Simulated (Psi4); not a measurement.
# wB97M-V/def2-SVPD run of CH6Ge (methyl germane)

Aim: the vertical singlet–triplet gap of CH6Ge (methyl germane) at wB97M-V/def2-SVPD, from 2 runs. 

The results are computed with Psi4 1.11.

1 further run of the same task is left out (set aside as unsound or not needed).

**Experimental background.**

NIST CCCBDB quotes, for the gas: dipole moment 0.64 D.

How close the calculation comes is told below.

## Step 1: The structure to begin with

CH6Ge: 8 atoms, total charge 0, spin state singlet. SMILES: `[CH3][GeH3]`. The shape is that of a PBE0-D4/def2-TZVP optimisation.

Bond lengths: C1–Ge2 1.953 Å, C1–H3 1.090 Å, C1–H4 1.090 Å, C1–H5 1.091 Å, Ge2–H6 1.539 Å, Ge2–H7 1.539 Å, Ge2–H8 1.539 Å. Some angles: C1–Ge2–H6 110.4°, C1–Ge2–H7 110.4°, C1–Ge2–H8 110.4°, Ge2–C1–H3 110.3°, Ge2–C1–H4 110.3°, Ge2–C1–H5 110.3°, H6–Ge2–H7 108.5°, H6–Ge2–H8 108.5°, H7–Ge2–H8 108.5°, H3–C1–H4 108.6°.

## Step 2: The energy at wB97M-V/def2-SVPD

run.py reads:

```python
import numpy as np
from ase.calculators.psi4 import Psi4
from ase import Atoms

mol = Atoms(['C', 'Ge', 'H', 'H', 'H', 'H', 'H', 'H'], positions=[
    [-0.310900, 0.190300, -0.971400],
    [0.296900, -0.181900, 0.846700],
    [-1.380100, 0.404200, -0.976500],
    [0.218800, 1.052200, -1.378400],
    [-0.124600, -0.669400, -1.616000],
    [0.030700, 1.028200, 1.760100],
    [1.807100, -0.479600, 0.857700],
    [-0.445700, -1.401200, 1.422100],
])
calc = Psi4(atoms=mol, method='wb97m-v', basis='def2-SVPD', memory='1600MB', num_threads=1, charge=0, multiplicity=1, label='psi4-calc')
calc.psi4.set_options({'puream': True, 'e_convergence': 1e-09, 'd_convergence': 1e-08, 'scf_type': 'pk', 'dft_radial_points': 99, 'dft_spherical_points': 590})
mol.calc = calc

print(f'energy: {mol.get_potential_energy():.6f} eV')
```

On the command line:

```
$ python run.py
```

psi4-calc.dat, cut to the lines that bear on the results:

```text
[...]
  Running in c1 symmetry.
[...]
  Nuclear repulsion =  119.994906959666309
[...]
  Multiplicity = 1
[...]
  Nalpha       = 22
  Nbeta        = 22
[...]
    Number of basis functions: 106
[...]
   @RKS iter   1: -2116.86558267624468   -2.24878e+00   2.26694e-02 ADIIS/DIIS
[...]
   @RKS iter  11: -2118.25876105178031   -5.00222e-12   2.22776e-09 DIIS
[...]
    Orbital Energies [Eh]
    ---------------------
    Doubly Occupied:
       1A   -399.296265     2A    -50.043605     3A    -44.462501
       4A    -44.462500     5A    -44.462271     6A    -10.351988
       7A     -6.389255     8A     -4.526134     9A     -4.526134
      10A     -4.525629    11A     -1.321380    12A     -1.321379
      13A     -1.320882    14A     -1.318494    15A     -1.318493
      16A     -0.812673    17A     -0.646172    18A     -0.512855
      19A     -0.512829    20A     -0.419631    21A     -0.419619
      22A     -0.410835
[...]
  @RKS Final Energy: -2118.25876105178031
   => Energetics <=
    Nuclear Repulsion Energy =            119.9949069596663094
    One-Electron Energy =               -3187.8729414685849406
    Two-Electron Energy =                1017.4171107022907563
    DFT Exchange-Correlation Energy =     -67.9787549754445877
    Empirical Dispersion Energy =           0.0000000000000000
    VV10 Nonlocal Energy =                  0.1809177302921239
    Total Energy =                      -2118.2587610517803114
[...]
 Multipole Moments:
 ------------------------------------------------------------------------------------
     Multipole            Electronic (a.u.)      Nuclear  (a.u.)        Total (a.u.)
 ------------------------------------------------------------------------------------
 L = 1.  Multiply by 2.5417464519 to convert [e a0] to [Debye]
 Dipole X            :          1.8544900           -1.9366215           -0.0821315
 Dipole Y            :         -1.1356950            1.1858883            0.0501933
 Dipole Z            :          5.5475913           -5.7931803           -0.2455890
 Magnitude           :                                                    0.2637781
[...]
```

Standard output:

```text
energy: -57640.756846 eV
```

Run time: 1.7 min. Hardware: 1 thread of Intel Xeon 6975P-C (Granite Rapids), shared host; peak memory 0.83 GiB.

## Step 3: The triplet, same level

job.dat reads:

```
memory 1.6 GB

molecule mol {
  0 3
  C
  Ge 1 1.952803
  H 1 1.090398 2 110.30012
  H 1 1.09046 3 108.63383 2 -121.00575
  H 1 1.090551 3 108.62587 4 -117.99856
  H 2 1.539319 1 110.41329 3 -59.81003
  H 2 1.539302 6 108.5094 1 121.14125
  H 2 1.539231 7 108.50909 6 -117.71891
  units angstrom
  symmetry c1
}

set globals {
  basis                def2-SVPD
  reference            uks
  puream               true
  e_convergence        1e-09
  d_convergence        1e-08
  scf_type             pk
  dft_radial_points    99
  dft_spherical_points 590
  maxiter              200
}

energy_value = energy('wb97m-v')
```

On the command line:

```
$ psi4 job.dat job.out -n 1
```

job.out, cut to the lines that bear on the results:

```text
[...]
  Running in c1 symmetry.
[...]
  Nuclear repulsion =  119.994923562683525
[...]
  Multiplicity = 3
[...]
  Nalpha       = 23
  Nbeta        = 21
[...]
    Number of basis functions: 106
[...]
   @UKS iter   1: -2116.41502573113985   -1.79823e+00   2.29503e-02 DIIS/ADIIS
[...]
   @UKS iter  65: -2117.93422353992719    1.90994e-11   9.72582e-09 DIIS
[...]
   @S^2 Observed:                2.006657131E+00
[...]
    Orbital Energies [Eh]
    ---------------------
    Alpha Occupied:
       1A   -399.347275     2A    -50.094343     3A    -44.515499
       4A    -44.512185     5A    -44.512134     6A    -10.348217
       7A     -6.441312     8A     -4.585193     9A     -4.575143
      10A     -4.573773    11A     -1.380190    12A     -1.375603
      13A     -1.374145    14A     -1.367511    15A     -1.365872
      16A     -0.827577    17A     -0.712184    18A     -0.548334
      19A     -0.524525    20A     -0.501692    21A     -0.466770
      22A     -0.440984    23A     -0.106586
    Alpha Virtual:
      24A      0.035155    25A      0.074218    26A      0.078864
[...]
  @UKS Final Energy: -2117.93422353992719
   => Energetics <=
    Nuclear Repulsion Energy =            119.9949235626835247
    One-Electron Energy =               -3185.8259974943948691
    Two-Electron Energy =                1015.6314514913931362
    DFT Exchange-Correlation Energy =     -67.9146365959371963
    Empirical Dispersion Energy =           0.0000000000000000
    VV10 Nonlocal Energy =                  0.1800354963280091
    Total Energy =                      -2117.9342235399276433
[...]
 Multipole Moments:
 ------------------------------------------------------------------------------------
     Multipole            Electronic (a.u.)      Nuclear  (a.u.)        Total (a.u.)
 ------------------------------------------------------------------------------------
 L = 1.  Multiply by 2.5417464519 to convert [e a0] to [Debye]
 Dipole X            :         -0.0383959           -0.0000717           -0.0384677
 Dipole Y            :         -0.0206528           -0.0000759           -0.0207287
 Dipole Z            :          5.9177629           -6.2223594           -0.3045965
 Magnitude           :                                                    0.3077149
[...]
```

It took 11 min on 1 thread of Intel Xeon 6975P-C (Granite Rapids), shared host; peak memory 0.81 GiB.

## Step 4: Summary of results

Level: wB97M-V/def2-SVPD.

```
                                        quantity           value
                           singlet: total energy  -2118.25876 Eh
                          singlet: dipole moment          0.67 D
                            singlet: HOMO energy       -11.18 eV
                            singlet: LUMO energy         1.36 eV
                          singlet: HOMO–LUMO gap        12.54 eV
                           triplet: total energy  -2117.93422 Eh
                          triplet: dipole moment          0.78 D
     triplet: HOMO energy (highest over α and β)        -2.90 eV
                                   triplet: ⟨S²⟩           2.007
vertical energy of the triplet above the singlet        8.831 eV
```

At this shape the triplet lies 8.83 eV (204 kcal/mol) above the singlet. At wB97M-V/def2-SVPD: The measured dipole moment is 0.64 D (NIST CCCBDB); the computed value is 0.03 D (5 %) too high.
